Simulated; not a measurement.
**GdIn: stress in a strained cell**

GdIn is deformed so: xy engineering shear strain of +2 %. What stress and forces result, by LAPW, PAW and all-electron datasets made for the crystal?

Method: DFT PBE, scalar-relativistic.

### Step 1. The starting structure

Symmetry: P4/mmm, No. 123, tetragonal system. Conventional cell: a = 3.830 Å, b = 3.830 Å, c = 3.640 Å, α = 90.00°, β = 90.00°, γ = 90.00°. Around Gd (site symmetry 4/mmm) lie 8 In at 3.26 Å and 2 Gd at 3.64 Å. In (site symmetry 4/mmm) is surrounded by 8 Gd at 3.26 Å and 2 In at 3.64 Å.

Coordinates:

```cif
data_structure
_symmetry_space_group_name_H-M 'P4/mmm'
_symmetry_Int_Tables_number 123
_cell_length_a 3.8300
_cell_length_b 3.8300
_cell_length_c 3.6400
_cell_angle_alpha 90.000
_cell_angle_beta 90.000
_cell_angle_gamma 90.000
_cell_volume 53.39
loop_
_atom_site_label
_atom_site_type_symbol
_atom_site_symmetry_multiplicity
_atom_site_Wyckoff_symbol
_atom_site_fract_x
_atom_site_fract_y
_atom_site_fract_z
_atom_site_occupancy
Gd1 Gd 1 a 0.00000 0.00000 0.00000 1
In1 In 1 d 0.50000 0.50000 0.50000 1
```

The file gives the conventional cell by its symmetry; the runs use the cell typed in the input.

Atoms are numbered in the order of the input: Gd1, In2.

### Step 2. The deformed structure

Space group P4/mmm before, Cmmm after.

### Step 3. All-electron LAPW

input.yaml

```yaml
crystal:
  lattice:
    - [3.83, 0.0383, 0.0]
    - [0.0383, 3.83, 0.0]
    - [0.0, 0.0, 3.64]
  atoms:
    - { symbol: Gd, position: [0.0, 0.0, 0.0], spin: 7.0 }
    - { symbol: In, position: [0.5, 0.5, 0.5] }
magnetization:
  spin_polarized: true
kpoints:
  mp_grid: { grid: [11, 11, 11] }
scf:
  occupations: { method: fermi_dirac, width: 0.05 }
hamiltonian:
  xc: pbe
  pseudopotentials: { kind: all_electron, lapw: { basis_error: 0.00025 } }
output:
  forces: true
  stress: true
  eigenvalues: true
```

The program printed, shortened:

```text
LAPW: plane waves up to 7.616 Å⁻¹, error target 2.5e-4 eV per atom; small_component_spin mean_spin; In in spheres of 1.587 Å, 21 of its electrons in bands, Dirac shells []; Gd in spheres of 1.654 Å, 34 of its electrons in bands, Dirac shells []
[...]
Pseudopotentials: kind: all_electron
Pseudopotential: Gd, LAPW, valence charge 34, Koelling and Harmon's equation, gaussian nucleus
Pseudopotential: In, LAPW, valence charge 21, Koelling and Harmon's equation, gaussian nucleus
Functional definition: PBE
[...]
Crystal: 2 atoms, lattice volume = 53.389 Å³
Basis set: ecut = 221.01065339958515 eV, 405 PW (Γ), exchange–correlation at level 2
Bands: 38, of which v1, the nominal top of the filled ones, is band 28 counted from 1 (27 counted from 0)
Symmetry: 8 space group operations
Space group: Cmmm (ITA 65), of the structure as read, at distance tolerance 3.8e-5 Å
Magnetic group: BNS 65.481 (UNI 579), of the structure as read, at distance tolerance 3.8e-5 Å
k-points: 216 of 1331
[...]
Starting moments: Σ|m| = 7 μB on 1 of 2 sites
[...]
SCF iter   1: F=—  HF=-466740.176147 eV  |F-HF|=—  |Δ(HF+E_count)|=         —  Δρ=5.80e-3 (↑4.69e-3 ↓5.80e-3)  dr2=4.25e-2  dr2_m=4.22e-3  M=7.161 μB ∫|m|=7.233 μB  β_m=0.30  ethr=7.71e-5  ⟨swp⟩=3.0  Hψ=105364  notcnv=0
[...]
spin=Collinear: Kerker preconditioning applied to the charge; magnetization (m = ρ↑ − ρ↓) channel mixes plain (no charge-response kernel on spin).
[...]
the basis was enlarged: its passes take 606.4 KiB over the memory plan, 2 of 2 planned eigensolver slots
[...]
SCF iter  13: F=-466740.242587 eV  HF=-466740.242587 eV  |F-HF|=1.28e-9  |Δ(HF+E_count)|=   1.54e-8  Δρ=6.62e-7 (↑6.62e-7 ↓5.11e-7)  dr2=1.78e-10  dr2_m=1.42e-10  M=7.189 μB ∫|m|=7.296 μB  ethr=6.88e-12 (applied; sched 5.30e-12)  ⟨swp⟩=3.0  Hψ=49643  notcnv=0
[...]
SCF converged after 13 iterations
Magnetization: 7.1892 μB (31.0946 up, 23.9054 down)
Absolute magnetization: 7.2962 μB (∫|ρ↑−ρ↓|)
Spin contamination: 0.0512 ħ² per cell (⟨S²⟩ above its minimum at these occupations)
Per-site moments (μB) at R_I (Å): [(7.128771159205943, 1.653880896693012), (-0.04436984409406364, 1.5866274171443342)]
Free energy (F): -466740.242587 eV
[...]
E sigma→0 (E₀):  -466740.236239 eV
Entropy (-TS):   -0.012696 eV (-6.348 meV/atom)
Fermi energy:    15.774279 eV
[...]
--- Forces (eV/Å), atoms counted from 1 ---
  atom   1  Gd    -0.00000000     0.00000000     0.00000000
  atom   2  In     0.00000000     0.00000000     0.00000000
[...]
--- Stress (GPa, compression-positive) ---
        1.878537      -0.942220       0.000000
       -0.942220       1.878537       0.000000
        0.000000       0.000000       2.575774
  P = ⅓ Tr σ = 2.1109 GPa (21.109 kbar)
--- Band table (eV; the first three rows and the last of 432) ---
[...]
```

Wall time 2.2 min (1 thread, shared host).

Result: pressure 2.11 GPa; no gap; spin moments Gd1 7.13, In2 -0.04 μB.

### Step 4. PAW with frozen cores

input.yaml, as its differences from that of step 3:

```diff
@@ -16,3 +16,3 @@
   xc: pbe
-  pseudopotentials: { kind: all_electron, lapw: { basis_error: 0.00025 } }
+  pseudopotentials: { kind: paw }
 output:
@@ -21 +21,2 @@
   eigenvalues: true
+  efg: { contact_densities: true }
```

The program printed:

```text
In, Gd: output.efg is read without spin–orbit coupling, which moves field gradients at and beside such atoms by some per cent and up to a factor of two; PAW files take it under magnetization.noncollinear and magnetization.spin_orbit
Engine: dft
Pseudopotentials: kind: paw
Pseudopotential: Gd, paw, valence charge 18, recommended cutoff 420 eV (normal)
Pseudopotential: In, paw, valence charge 13, recommended cutoff 420 eV (normal)
[... 1 set-up line as earlier in the session ...]
  parameter kappa = 0.804
  parameter beta = 0.06672455060314922
  exchange = pbe_x(kappa = kappa, mu = beta*pi^2/3)
  correlation = pbe_c(beta = beta)
Crystal: 2 atoms, lattice volume = 53.389 Å³
Basis set: ecut = 420 eV, 1041 PW (Γ), exchange–correlation on 54×54×50 points (8 copies of the dense FFT grid, shifted against one another)
Bands: 23, of which v1, the nominal top of the filled ones, is band 16 counted from 1 (15 counted from 0)
[... 2 set-up lines as earlier in the session ...]
Magnetic group: BNS 65.481 (UNI 579), of the structure as read, at distance tolerance 3.8e-5 Å
k-points: 216 of 1331
Non-local potential: Gd, projectors of the file, l = 0: 3, l = 1: 2, l = 2: 2, l = 3: 3
Non-local potential: In, projectors of the file, l = 0: 2, l = 1: 2, l = 2: 2, l = 3: 2
PAW form: soft (Blöchl's): semilocal exchange-correlation on the pseudo side does not see the compensation charge
PAW one-centre angular grid: Gd, 590 points (default); XC on 64 Gauss nodes
PAW one-centre angular grid: In, 590 points (default); XC on 64 Gauss nodes
Initial density: superposition of atomic densities (chi_scale 0.1, normalization cell)
Starting moments: Σ|m| = 7 μB on 1 of 2 sites
Initial wavefunctions: pseudopotential atomic-orbital guess
Functional: x = pbe(κ = 0.804, μ = 0.2195149727645171), c = pbe(β = 0.06672455060314922)
iter 1 solved again at ethr=1.19e-3 eV; its pass at ethr=3.10e-3 eV (dr2=3.70e-1 eV) is discarded
SCF iter   1: F=—  HF=-14930.950502 eV  |F-HF|=—  |Δ(HF+E_count)|=         —  Δρ=2.36e-2 (↑1.07e-2 ↓2.36e-2)  dr2=3.69e-1  dr2_m=8.66e-2  M=7.042 μB ∫|m|=7.090 μB  β_m=0.30  ethr=1.19e-3  ⟨swp⟩=1.0  Hψ=52383  notcnv=0
Mixer restart at iter 1: flushing history
preconditioner: auto → Kerker (q_TF=auto, 2.492 Å⁻¹)  [metal: Δε(μ)=0.009 eV  Ē_g=12.262 eV  σ=0.050 eV  W_gap=0.04  n_scr=18 (ndim 8)  ℏωp=27.4 eV  f_vac=0.000  D(μ)=2.24/eV (n_scr^D=18)]
spin=Collinear: Kerker preconditioning applied to the charge; magnetization (m = ρ↑ − ρ↓) channel mixes plain (no charge-response kernel on spin).
SCF iter   2: F=—  HF=-14930.960652 eV  |F-HF|=—  |Δ(HF+E_count)|=   1.02e-2  Δρ=1.95e-2 (↑8.25e-3 ↓1.95e-2)  dr2=2.33e-1  dr2_m=6.05e-2  M=7.060 μB ∫|m|=7.117 μB  β_m=0.57  ethr=1.19e-3  ⟨swp⟩=1.8  Hψ=11160  notcnv=0
SCF iter   3: F=—  HF=-14931.041452 eV  |F-HF|=—  |Δ(HF+E_count)|=   8.08e-2  Δρ=6.61e-3 (↑2.16e-3 ↓6.61e-3)  dr2=3.20e-2  dr2_m=6.52e-3  M=7.139 μB ∫|m|=7.232 μB  β_m=0.74  ethr=7.51e-4  ⟨swp⟩=2.8  Hψ=22337  notcnv=0
SCF iter   4: F=—  HF=-14931.052917 eV  |F-HF|=—  |Δ(HF+E_count)|=   1.15e-2  Δρ=1.09e-3 (↑1.00e-3 ↓1.09e-3)  dr2=1.14e-3  dr2_m=1.00e-4  M=7.186 μB ∫|m|=7.293 μB  β_m=0.87  ethr=1.03e-4  ⟨swp⟩=2.8  Hψ=22658  notcnv=0
SCF iter   5: F=—  HF=-14931.053944 eV  |F-HF|=—  |Δ(HF+E_count)|=   1.03e-3  Δρ=4.96e-4 (↑4.96e-4 ↓3.33e-4)  dr2=3.87e-4  dr2_m=1.52e-5  M=7.192 μB ∫|m|=7.300 μB  β_m=0.72  ethr=3.67e-6  ⟨swp⟩=2.0  Hψ=19211  notcnv=0
SCF iter   6: F=—  HF=-14931.053563 eV  |F-HF|=—  |Δ(HF+E_count)|=   3.81e-4  Δρ=2.59e-4 (↑2.59e-4 ↓1.71e-4)  dr2=7.59e-5  dr2_m=2.00e-6  M=7.192 μB ∫|m|=7.299 μB  β_m=0.86  ethr=1.25e-6  ⟨swp⟩=2.0  Hψ=18595  notcnv=0
SCF iter   7: F=—  HF=-14931.053544 eV  |F-HF|=—  |Δ(HF+E_count)|=   1.94e-5  Δρ=5.70e-5 (↑5.70e-5 ↓5.59e-5)  dr2=8.58e-6  dr2_m=1.99e-7  M=7.191 μB ∫|m|=7.299 μB  β_m=0.93  ethr=2.45e-7  ⟨swp⟩=2.2  Hψ=13779  notcnv=0
SCF iter   8: F=—  HF=-14931.053543 eV  |F-HF|=—  |Δ(HF+E_count)|=   3.01e-7  Δρ=2.34e-5 (↑1.63e-5 ↓2.34e-5)  dr2=9.84e-7  dr2_m=1.14e-8  M=7.191 μB ∫|m|=7.299 μB  β_m=0.97  ethr=2.77e-8  ⟨swp⟩=2.0  Hψ=16660  notcnv=0
SCF iter   9: F=—  HF=-14931.053544 eV  |F-HF|=—  |Δ(HF+E_count)|=   1.22e-7  Δρ=6.28e-6 (↑3.14e-6 ↓6.28e-6)  dr2=4.92e-8  dr2_m=3.44e-9  M=7.191 μB ∫|m|=7.299 μB  β_m=0.98  ethr=3.17e-9  ⟨swp⟩=2.0  Hψ=16897  notcnv=0
SCF iter  10: F=-14931.053544 eV  HF=-14931.053544 eV  |F-HF|=6.18e-11  |Δ(HF+E_count)|=   3.41e-8  Δρ=1.62e-6 (↑1.03e-6 ↓1.62e-6)  dr2=1.42e-9  dr2_m=6.02e-10  M=7.191 μB ∫|m|=7.299 μB  ethr=1.59e-10  ⟨swp⟩=2.6  Hψ=36167  notcnv=0
SCF 1 converged in 10 iterations: F = -14931.053544 eV  dr2 = 1.42e-9
the search or the solves at the SCF's close seem to have found levels that the self-consistency loop had missed (the run counts 1). By its estimate they hold under 1e-12 electrons; where the run keeps them, the occupations were computed again with them
SCF converged after 10 iterations
Magnetization: 7.1913 μB (19.0956 up, 11.9044 down)
Absolute magnetization: 7.2982 μB (∫|ρ↑−ρ↓|, with the PAW one-centre terms)
Spin contamination: 0.0513 ħ² per cell (⟨S²⟩ above its minimum at these occupations)
Per-site moments (μB) at R_I (Å): [(7.0595947522285085, 1.336709699376432), (-0.04210487409815958, 1.336709699376432)]
Free energy (F): -14931.053544 eV
Harris-Foulkes:  -14931.053544 eV  (|F-HF|=6.18e-11)
Internal energy: -14931.040839 eV  (E = F + TS)
E sigma→0 (E₀):  -14931.047191 eV
Entropy (-TS):   -0.012704 eV (-6.352 meV/atom)
Fermi energy:    12.930154 eV
--- Per-component energies (eV) ---
  E_band       = -9.208013
  E_kinetic    = 645.964095
  E_local      = -3025.471481  (includes V_loc(G=0)·N_el)
  E_nonlocal   = 657.028278
  E_hartree    = 1236.409981
  E_xc         = -449.535370
  E_vxc        = -353.504096  (∫ρ·V_xc dr)
  E_paw        = -10603.713162  (= ΣΔE_a)
  E_vpaw       = -406.046471  (= ΣTr[D̂ρ^β])
  E_aug_tail   = 0.000026  (compensation charges beyond the density's cutoff)
  E_ewald      = -3391.723206
  E_smearing   = -0.012704  (= −TS)
  E_closure    = 0.000000  (closes the sum)
  Σ components = -14931.053544   (vs F -14931.053544, Δ=0.00e0)
--- Forces (eV/Å), atoms counted from 1 ---
  atom   1  Gd    -0.00000000    -0.00000000     0.00000000
  atom   2  In     0.00000000     0.00000000     0.00000000
  max |Σ_I F_I| component: 3.75e-29 eV/Å
--- Stress (GPa, compression-positive) ---
        1.878999      -0.942220       0.000000
       -0.942220       1.878999       0.000000
        0.000000       0.000000       2.565171
  P = ⅓ Tr σ = 2.1077 GPa (21.077 kbar)
--- PAW observables at the nuclei: V_zz in 10²¹ V/m², potentials from the cell's mean, atoms counted from 1 ---
  atom   1  Gd V_zz =    -1.023776   η = 0.1867   by run symmetry: allowed
            electrostatic potential = -11778.027219 V   contact ρ = 3982652.273356 e/Å³   contact ρ_s (e/Å³): all electrons +7.604004, valence +78.177048
  atom   2  In V_zz =    +1.379038   η = 0.6524   by run symmetry: allowed
            electrostatic potential = -7942.802445 V   contact ρ = 1133045.159967 e/Å³   contact ρ_s (e/Å³): all electrons -4.561160, valence -4.514215
--- Band table (eV; the first three rows and the last of 432) ---
  k-point 0 ↑: bands = ["-32.3386", "-9.7141", "-9.7057", "-9.6457", "-1.4827", "-1.4506", "-1.3874", "-1.3801", "-1.3651", "4.8742", "8.2626", "8.2630", "8.2719", "8.2781", "8.2784", "8.2872", "8.3287", "12.1470", "12.2190", "15.8656", "15.8807", "16.2177", "16.5473"]
  k-point 1 ↑: bands = ["-32.3370", "-9.7118", "-9.7033", "-9.6769", "-1.4689", "-1.4492", "-1.3866", "-1.3823", "-1.3680", "4.9949", "8.2664", "8.2670", "8.2708", "8.2737", "8.2797", "8.2851", "8.3282", "12.1623", "12.2573", "15.2481", "15.3327", "16.2135", "16.2631"]
  k-point 2 ↑: bands = ["-32.3329", "-9.7593", "-9.7055", "-9.6967", "-1.4453", "-1.4321", "-1.3883", "-1.3845", "-1.3758", "5.3475", "8.2527", "8.2737", "8.2763", "8.2798", "8.2814", "8.2856", "8.3270", "11.9721", "12.3644", "14.4762", "14.6086", "15.6041", "16.2517"]
  k-point 215 ↓: bands = ["-29.1947", "-7.6839", "-7.6250", "-7.6186", "-1.4213", "-1.4140", "-1.4046", "-1.2820", "-1.2630", "9.5464", "10.5655", "10.5954", "11.2506", "13.4237", "13.4289", "13.4324", "13.4948", "13.5106", "13.5118", "13.8017", "17.3425", "17.4121", "17.7487"]
```

Wall time 26 s (1 thread, shared host).

This run gives: pressure 2.11 GPa; no gap; spin moments Gd1 7.06, In2 -0.04 μB.

[end of part 1 of 2]
